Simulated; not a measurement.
Debugging an equation of state with a fit of Cr3Cu, space group Pm-3m (unnamed code through its Python package).

Script `eos_cr3cu.py`:
```python
import dft as az
import numpy as np

FUNCTIONAL = "pbe"
CUTOFF = 60
OCCUPATIONS = "fermi_dirac"
WIDTH_EV = 0.15
MAX_ITERATIONS = 70
KGRID = (7, 7, 7)

vectors0 = np.array([
    [3.601918, 0.0, 0.0],
    [0.0, 3.601918, 0.0],
    [0.0, 0.0, 3.601918],
])
sites = [
    ("Cr", (0.0, 0.5, 0.5), 3),
    ("Cr", (0.5, 0.0, 0.5), 3),
    ("Cr", (0.5, 0.5, 0.0), 3),
    ("Cu", (0.0, 0.0, 0.0), 0.0),
]


def crystal_on(cell):
    crystal = az.Crystal(lattice=az.Lattice.of(cell))
    for symbol, position, moment in sites:
        crystal = crystal.atom(symbol, position, moment=moment or None)
    return crystal


def main() -> None:
    volumes, energies = [], []
    for scale in np.linspace(0.95, 1.07, 5):
        cell = vectors0 * scale ** (1 / 3)
        base = (
            crystal_on(cell).calculation()
            .functional(FUNCTIONAL)
            .pseudopotentials("paw")
            .basis(CUTOFF)
            .occupations(OCCUPATIONS, width=WIDTH_EV)
            .spin("collinear")
            .scf(max_iterations=MAX_ITERATIONS)
            .kpoints(*KGRID)
        )
        report = base.run().report
        volumes.append(abs(np.linalg.det(cell)) / len(sites))
        energies.append(report["free_energy_ev"] / len(sites))
        print(f"V = {volumes[-1]:8.4f} A^3/atom  F = {energies[-1]:.5f} eV/atom")

    x = np.array(volumes) ** (-2 / 3)
    poly = np.polynomial.Polynomial.fit(x, energies, 3).convert()
    roots = poly.deriv().roots()
    x0 = min((r.real for r in roots if abs(r.imag) < 1e-9 and poly.deriv(2)(r.real) > 0), key=lambda r: abs(r - x.mean()))
    v0 = x0 ** -1.5
    b0 = 4 / 9 * poly.deriv(2)(x0) * v0 ** (-7 / 3) * 160.21766
    b1 = 4 + 2 / 3 * x0 * poly.deriv(3)(x0) / poly.deriv(2)(x0)
    print(f"V0 = {v0:.4f} A^3/atom, B0 = {b0:.1f} GPa, dB/dP = {b1:.2f}")


if __name__ == "__main__":
    main()
```

```console
$ python eos_cr3cu.py
DeckWarning: basis.ecutwfc = 60 eV is below the records' recommended 420 eV, and the density's cutoff is lower with it unless basis.ecutrho_ratio is high enough to keep the records' density cutoff: compare with a run at a higher cutoff
DeckWarning: basis.ecutrho_ratio 4 (ecutrho = 240 eV, dense FFT grid 9×9×9): the grid does not resolve the core-correction charge of Cr (measure 0.90 e/Å^2.5), Cu (0.38); warned from 0.08. The energy and each atom's force then go with where the atoms sit on the grid: on a 12-atom cubic HfO2 cell under PBE a rigid [...]
RunWarning: the starting moments were not kept: the SCF closed with an absolute magnetisation of 1.5e-6 μB, where they sum to 9 μB in size (3 sites). That is at most 0.1 of that sum. Measured as dr2_m measures the in/out step, that magnetisation stands 2.2e-13 eV from none, at or under the dr2_threshold of 1.0e-7 eV: [...]
V =  11.0985 A^3/atom  F = -3400.50299 eV/atom
DeckWarning: basis.ecutrho_ratio 4 (ecutrho = 240 eV, dense FFT grid 10×10×10): the grid does not resolve the core-correction charge of Cr (measure 0.65 e/Å^2.5), Cu (0.28); warned from 0.08. The energy and each atom's force then go with where the atoms sit on the grid: on a 12-atom cubic HfO2 cell under PBE a rigid [...]
V =  11.4490 A^3/atom  F = -3398.72648 eV/atom
V =  11.7995 A^3/atom  F = -3392.14979 eV/atom
V =  12.1500 A^3/atom  F = -3389.07693 eV/atom
DeckWarning: basis.ecutrho_ratio 4 (ecutrho = 240 eV, dense FFT grid 10×10×10): the grid does not resolve the core-correction charge of Cr (measure 0.66 e/Å^2.5), Cu (0.28); warned from 0.08. The energy and each atom's force then go with where the atoms sit on the grid: on a 12-atom cubic HfO2 cell under PBE a rigid [...]
V =  12.5004 A^3/atom  F = -3386.12885 eV/atom
V0 = 11.0997 A^3/atom, B0 = 92792.6 GPa, dB/dP = 21.29
```
(Warnings from the package without file and line, shortened, repeats left out.)

No error stopped it. What is wrong with the input all the same?

The fault: the plane-wave cutoff is far below what the potentials need. The correction:

```diff
--- before
+++ after
@@ -4,3 +4,3 @@
 FUNCTIONAL = "pbe"
-CUTOFF = 60
+CUTOFF = 420
 OCCUPATIONS = "fermi_dirac"
```

After the fix:

```console
$ python eos_cr3cu.py
RunWarning: the starting moments were not kept: the SCF closed with an absolute magnetisation of 4.9e-6 μB, where they sum to 9 μB in size (3 sites). That is at most 0.1 of that sum. Measured as dr2_m measures the in/out step, that magnetisation stands 6.5e-12 eV from none, at or under the dr2_threshold of 1.0e-7 eV: it is no larger than a step whose dr2_m would equal this threshold. The system may hold no moment; this SCF shows only that its start led to no more than that. To try another [...]
V =  11.0985 A^3/atom  F = -4189.32558 eV/atom
V =  11.4490 A^3/atom  F = -4189.34410 eV/atom
V =  11.7995 A^3/atom  F = -4189.34641 eV/atom
V =  12.1500 A^3/atom  F = -4189.33493 eV/atom
V =  12.5004 A^3/atom  F = -4189.31176 eV/atom
V0 = 11.6767 A^3/atom, B0 = 221.6 GPa, dB/dP = 4.44
```
(Warnings from the package without file and line, shortened, repeats left out.)

Reading the output:
- Absolute energies stand on the zero of these potentials, so only differences at equal settings mean something.
- The SCF didn't keep the moments it started from (some shrank, vanished or turned); what is printed is the state reached.
- The mesh is modest for a metal, so energies can be off by several to tens of meV an atom and pressures by half a GPa or more; differences at equal mesh fare better.
- The smearing is wide enough that free energy and stress hold a thermal part of the electrons.
- This cell is a computed structure, which may not be the phase found in nature.
- Finished in 53 s on 1 thread of Arm Neoverse V1, with other jobs on the host, peak memory 0.47 GiB.
